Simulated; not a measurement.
# C3H11NO3Sn: a spread of methods and bases, part 2 of 2

Gaussian basis; the settings change from run to run.

### 5 wB97M-V/def2-mTZVPP

File in.yaml:

```yaml
crystal:
  periodic: [false, false, false]
  atoms:
    - {symbol: C, position_ang: [-1.017149, -1.347227, 1.786009]}
    - {symbol: O, position_ang: [-1.323828, -0.414265, 0.774111]}
    - {symbol: Sn, position_ang: [0.084033, 0.282863, -0.386949]}
    - {symbol: N, position_ang: [-0.898050, 1.229920, -1.853982]}
    - {symbol: O, position_ang: [1.370949, 1.330645, 0.636557]}
    - {symbol: C, position_ang: [0.908838, 2.323959, 1.522609]}
    - {symbol: O, position_ang: [1.196110, -1.155106, -1.070630]}
    - {symbol: C, position_ang: [0.692660, -2.008814, -2.075292]}
    - {symbol: H, position_ang: [-1.957400, -1.683175, 2.231741]}
    - {symbol: H, position_ang: [-0.402427, -0.907427, 2.581368]}
    - {symbol: H, position_ang: [-0.490372, -2.227820, 1.398745]}
    - {symbol: H, position_ang: [-0.460346, 2.092348, -2.150379]}
    - {symbol: H, position_ang: [-1.858917, 1.425360, -1.602300]}
    - {symbol: H, position_ang: [1.777850, 2.748339, 2.032428]}
    - {symbol: H, position_ang: [0.391635, 3.142031, 1.003477]}
    - {symbol: H, position_ang: [0.229500, 1.924567, 2.286241]}
    - {symbol: H, position_ang: [1.529785, -2.591843, -2.468432]}
    - {symbol: H, position_ang: [0.238540, -1.458853, -2.908276]}
    - {symbol: H, position_ang: [-0.053610, -2.709903, -1.680643]}
basis:
  gaussian: {orbitals: def2-mTZVPP}
hamiltonian: {xc: {name: wB97M-V}}
output: {forces: true}
```

Started as:

```sh
dft run in.yaml --threads 4 --pin off --events-out ev --progress --plain --max-ram 66560MiB --backend cpu
```

What it wrote (excerpt; [...] marks lines left out):

```text
Functional definition: wB97M-V
  name "wB97M-V"
  cite "Mardirossian & Head-Gordon, J. Chem. Phys. 144, 214110 (2016) doi:10.1063/1.4952647"
  cite "Becke, J. Chem. Phys. 107, 8554 (1997) doi:10.1063/1.475007"
  cite "Vydrov & Van Voorhis, J. Chem. Phys. 133, 244103 (2010) doi:10.1063/1.3521275"
  # Of w^i u^j: cxij and so on, Table III.
[...]
  gx(w, u) = 1 - cx + cx01*u + cx10*w
  gss(w, u) = css00 + css04*u^4 + css10*w + css20*w^2 + css43*w^4*u^3
  gos(w, u) = cos00 + cos10*w + (cos20 + cos21*u)*w^2 + (cos60 + cos61*u)*w^6
[...]
      + integral(e_c_pw_mod_opposite_spin*gos(b97_w_opposite, b97_u_opposite)) + vv10(b, c)
2188 factors; their error is unknown
575 factors; integrals over basis functions are off by at most 5.2e-6 eV
[...]
Atom 9 at    -0.402427    -0.907427     2.581368 Å, force    -0.023766    -0.001214    -0.038816 eV/Å
Atom 10 at    -0.490372    -2.227820     1.398745 Å, force    -0.019530     0.036258    -0.007975 eV/Å
Atom 11 at    -0.460346     2.092348    -2.150379 Å, force    -0.008972     0.057309    -0.006338 eV/Å
Atom 12 at    -1.858917     1.425360    -1.602300 Å, force    -0.041163     0.041888     0.007216 eV/Å
Atom 13 at     1.777850     2.748339     2.032428 Å, force    -0.042124    -0.017957    -0.021701 eV/Å
Atom 14 at     0.391635     3.142031     1.003477 Å, force     0.027786    -0.041691     0.004906 eV/Å
Atom 15 at     0.229500     1.924567     2.286241 Å, force     0.026992    -0.007530    -0.033587 eV/Å
Atom 16 at     1.529785    -2.591843    -2.468432 Å, force    -0.040611     0.026666     0.016202 eV/Å
Atom 17 at     0.238540    -1.458853    -2.908276 Å, force     0.024970    -0.005344     0.034069 eV/Å
Atom 18 at    -0.053610    -2.709903    -1.680643 Å, force     0.031800     0.034932     0.000177 eV/Å
Dipole moment:    -0.309253     0.227477     0.005418 e Å
```

Wall time 18 s (4 threads of AMD EPYC 7R13, shared host); peak memory 1.4 GiB.

Largest force 0.437 eV/Å, dipole 1.84 D.

### 6 wB97X-V/def2-SVP

in.yaml, as its differences from that of step 5:

```diff
@@ -23,4 +23,3 @@
 basis:
-  gaussian: {orbitals: def2-mTZVPP}
-hamiltonian: {xc: {name: wB97M-V}}
-output: {forces: true}
+  gaussian: {orbitals: def2-SVP}
+hamiltonian: {xc: {name: wB97X-V}}
```

Launched as before.

What it wrote (excerpt; [...] marks lines left out):

```text
Functional definition: wB97X-V
  name "wB97X-V"
  cite "Mardirossian & Head-Gordon, Phys. Chem. Chem. Phys. 16, 9904 (2014) doi:10.1039/C3CP54374A"
  cite "Becke, J. Chem. Phys. 107, 8554 (1997) doi:10.1063/1.475007"
  cite "Vydrov & Van Voorhis, J. Chem. Phys. 133, 244103 (2010) doi:10.1063/1.3521275"
[...]
      + integral(e_c_pw_opposite_spin*poly(b97_u_opposite, cos0, cos1)) + vv10(b, c)
2064 factors; their error is unknown
487 factors; integrals over basis functions are off by at most 6.8e-6 eV
[...]
mean field -16740.64615739 eV, -615.2073990665 hartree, gradient 5.9e-5 eV, S^2 0.000000; 0 other end points of the search recorded, 0 dependent functions left out
reference -16740.64615493 eV, -615.2073989762 hartree; 41, 41 occupied and 138, 138 virtual orbitals, 2064 factors
Total energy: -16740.64615493 eV, -615.2073989762 hartree
```

Run time: 9.5 s. Hardware: 4 threads of AMD EPYC 7R13, shared host; peak memory 0.72 GiB.

### 7 BHLYP/def2-TZVPD

Options: a point charge of 2.00 e beside it, D4 dispersion.

in.yaml, as its differences from that of step 6:

```diff
@@ -23,3 +23,3 @@
 basis:
-  gaussian: {orbitals: def2-SVP}
-hamiltonian: {xc: {name: wB97X-V}}
+  gaussian: {orbitals: def2-TZVPD, point_charges: [{charge: 2.00, position_ang: [5.890, -0.917, 0.953]}]}
+hamiltonian: {xc: {name: BHLYP}, dispersion: d4}
```

Started as:

```sh
dft run in.yaml --threads 4 --pin off --events-out ev --progress --plain --max-ram 66560MiB --backend cuda --devices 0, --max-vram 37GiB
```

What it wrote:

```text
Functional definition: BHLYP
  name "BHLYP"
  cite "Becke, J. Chem. Phys. 98, 1372 (1993) doi:10.1063/1.464304"
  cite "Becke, Phys. Rev. A 38, 3098 (1988) doi:10.1103/PhysRevA.38.3098"
  cite "Lee, Yang & Parr, Phys. Rev. B 37, 785 (1988) doi:10.1103/PhysRevB.37.785"
  parameter a = 0.5
  exchange = (1 - a)*b88_x + a*exact_x
  correlation = lyp_c
2604 factors; their error is unknown
mean field evaluation 1: about -16735.8193 eV, gradient 9.1e1 eV
mean field evaluation 2: about -16729.9195 eV, gradient 1.1e2 eV
mean field evaluation 4: about -16750.7220 eV, gradient 4.2e0 eV
mean field evaluation 8: about -16750.7606 eV, gradient 8.8e-2 eV
mean field evaluation 16: about -16750.9184 eV, gradient 6.4e-4 eV
mean field -16750.91842916 eV, -615.5848980915 hartree, gradient 3.7e-5 eV, S^2 0.000000; 0 other end points of the search recorded, 0 dependent functions left out
reference -16750.91869485 eV, -615.5849078554 hartree; 41, 41 occupied and 382, 382 virtual orbitals, 2604 factors
Total energy: -16751.46972545 eV, -615.6051578562 hartree
```

Wall time 14 s (1 × H100 (card shared with other runs) with 4 threads of AMD EPYC 7R13, shared host); peak host memory 0.92 GiB.

### 8 B2GP-PLYP/def2-SVPD

in.yaml, as its differences from that of step 7:

```diff
@@ -23,3 +23,4 @@
 basis:
-  gaussian: {orbitals: def2-TZVPD, point_charges: [{charge: 2.00, position_ang: [5.890, -0.917, 0.953]}]}
-hamiltonian: {xc: {name: BHLYP}, dispersion: d4}
+  gaussian: {orbitals: def2-SVPD}
+hamiltonian: {xc: {name: B2GP-PLYP}}
+output: {forces: true}
```

Started as:

```sh
dft run in.yaml --threads 4 --pin off --events-out ev --progress --plain --max-ram 66560MiB --backend cpu
```

What it wrote (excerpt; [...] marks lines left out):

```text
Functional definition: B2GP-PLYP
  name "B2GP-PLYP"
  cite "Karton, Tarnopolsky, Lamère, Schatz & Martin, J. Phys. Chem. A 112, 12868 (2008) doi:10.1021/jp801805p"
  cite "Becke, Phys. Rev. A 38, 3098 (1988) doi:10.1103/PhysRevA.38.3098"
  cite "Lee, Yang & Parr, Phys. Rev. B 37, 785 (1988) doi:10.1103/PhysRevB.37.785"
[...]
2761 factors; integrals over basis functions are off by at most 9.9e-4 eV
[...]
mean field -16708.23648650 eV, -614.0163656295 hartree, gradient 4.7e-6 eV, S^2 0.000000; 0 other end points of the search recorded, 0 dependent functions left out
11 core orbitals not correlated: weight in the atoms' cores, before any rotation towards them, 1.000 or more for the frozen orbitals, at most 0.000 for the correlated occupied ones
reference -16708.23665499 eV, -614.0163718215 hartree; 30, 30 occupied and 228, 228 virtual orbitals, 2761 factors
[...]
Atom 9 at    -0.402427    -0.907427     2.581368 Å, force     0.073222     0.068889     0.072804 eV/Å
Atom 10 at    -0.490372    -2.227820     1.398745 Å, force     0.064864    -0.085914    -0.068055 eV/Å
Atom 11 at    -0.460346     2.092348    -2.150379 Å, force     0.048457     0.142112    -0.140085 eV/Å
Atom 12 at    -1.858917     1.425360    -1.602300 Å, force    -0.198608     0.035129    -0.029947 eV/Å
Atom 13 at     1.777850     2.748339     2.032428 Å, force     0.089141     0.056950     0.061918 eV/Å
Atom 14 at     0.391635     3.142031     1.003477 Å, force    -0.055604     0.078223    -0.075256 eV/Å
Atom 15 at     0.229500     1.924567     2.286241 Å, force    -0.077749    -0.069974     0.069790 eV/Å
Atom 16 at     1.529785    -2.591843    -2.468432 Å, force     0.084948    -0.071611    -0.051421 eV/Å
Atom 17 at     0.238540    -1.458853    -2.908276 Å, force    -0.048677     0.086925    -0.081441 eV/Å
Atom 18 at    -0.053610    -2.709903    -1.680643 Å, force    -0.083492    -0.064899     0.062331 eV/Å
Dipole moment:    -0.314484     0.232074     0.007070 e Å
```

Run time: 38 s. Hardware: 4 threads of AMD EPYC 7R13, shared host; peak memory 1.5 GiB.

Largest force 0.486 eV/Å, dipole 1.88 D.

### 9 r2SCAN50/def2-SVPD

This run has D4 dispersion, the search for lower states set to light.

in.yaml, as its differences from that of step 8:

```diff
@@ -24,3 +24,4 @@
   gaussian: {orbitals: def2-SVPD}
-hamiltonian: {xc: {name: B2GP-PLYP}}
+hamiltonian: {xc: {name: r2SCAN50}, dispersion: d4}
+scf: {lower_state_search: light}
 output: {forces: true}
```

The command is unchanged.

What it wrote (excerpt; [...] marks lines left out):

```text
Functional definition: r2SCAN50
  name "r2SCAN50"
  cite "Bursch, Neugebauer, Ehlert & Grimme, J. Chem. Phys. 156, 134105 (2022) doi:10.1063/5.0086040"
  cite "Furness, Kaplan, Ning, Perdew & Sun, J. Phys. Chem. Lett. 11, 8208 (2020) doi:10.1021/acs.jpclett.0c02405"
  cite "Furness, Kaplan, Ning, Perdew & Sun, J. Phys. Chem. Lett. 11, 9248 (2020) doi:10.1021/acs.jpclett.0c03077"
  parent r2scan
[...]
2761 factors; integrals over basis functions are off by at most 9.9e-4 eV
[...]
mean field -16737.35572074 eV, -615.0864777499 hartree, gradient 1.8e-5 eV, S^2 0.000000; 0 other end points of the search recorded, 0 dependent functions left out
[...]
reference -16737.35573248 eV, -615.0864781815 hartree; 41, 41 occupied and 228, 228 virtual orbitals, 2761 factors
Total energy: -16737.51318440 eV, -615.0922644328 hartree
[...]
Atom 9 at    -0.402427    -0.907427     2.581368 Å, force    -0.058841    -0.009215    -0.104346 eV/Å
Atom 10 at    -0.490372    -2.227820     1.398745 Å, force    -0.047447     0.105734    -0.006789 eV/Å
Atom 11 at    -0.460346     2.092348    -2.150379 Å, force    -0.131444    -0.218339     0.002775 eV/Å
Atom 12 at    -1.858917     1.425360    -1.602300 Å, force     0.212582    -0.049992    -0.109875 eV/Å
Atom 13 at     1.777850     2.748339     2.032428 Å, force    -0.095380    -0.030191    -0.042484 eV/Å
Atom 14 at     0.391635     3.142031     1.003477 Å, force     0.058090    -0.102742     0.015024 eV/Å
Atom 15 at     0.229500     1.924567     2.286241 Å, force     0.066384    -0.005563    -0.096797 eV/Å
Atom 16 at     1.529785    -2.591843    -2.468432 Å, force    -0.091519     0.051522     0.028329 eV/Å
Atom 17 at     0.238540    -1.458853    -2.908276 Å, force     0.049362    -0.004736     0.099622 eV/Å
Atom 18 at    -0.053610    -2.709903    -1.680643 Å, force     0.077572     0.091451    -0.005496 eV/Å
Dipole moment:    -0.328013     0.249515     0.000373 e Å
```

Run time: 16 s. Hardware: 4 threads of AMD EPYC 7R13, shared host; peak memory 1.4 GiB.

Largest force 0.650 eV/Å, dipole 1.98 D.

### 10 The runs in one table

```csv
level,charge,multiplicity,geometry,functions,energy (eV),time
SPW92/x2c-TZVPPall,0,1,"shaken, point charge",431,-178755.003,12 s
PBE0/def2-SVP,0,1,scaled,179,-16727.704,4.5 s
wB97M-V/def2-TZVPP,0,1,scaled,421,-16746.941,12 s
wB97M-V/def2-mTZVPP,0,1,relaxed,244,-16751.744,18 s
wB97X-V/def2-SVP,0,1,relaxed,179,-16740.646,9.5 s
BHLYP/def2-TZVPD,0,1,"relaxed, point charge",423,-16751.470,14 s
B2GP-PLYP/def2-SVPD,0,1,relaxed,269,-16723.636,38 s
r2SCAN50/def2-SVPD,0,1,relaxed,269,-16737.513,16 s
```

### 11 Results

The summary covers parts 1 to 2.

```
                                         quantity                      value
                                             runs                          8
                                         quickest       PBE0/def2-SVP, 4.5 s
                                          slowest  B2GP-PLYP/def2-SVPD, 38 s
spread of total energies, same state and geometry                    28.1 eV
                  dipole, same state and geometry             1.84 to 1.98 D
```

**Reading.** Run time spans a factor of 9, from PBE0/def2-SVP to B2GP-PLYP/def2-SVPD. The jobs differ in tasks and options as well as level. At the PBE0-D4/def2-TZVP geometry and in the same state, the sound runs without point charges leave forces up to 0.65 eV/Å (r2SCAN50/def2-SVPD), against 5.6 eV/Å where the atoms were moved. At that geometry and state the dipole changes by 7 % between the lowest and highest value.
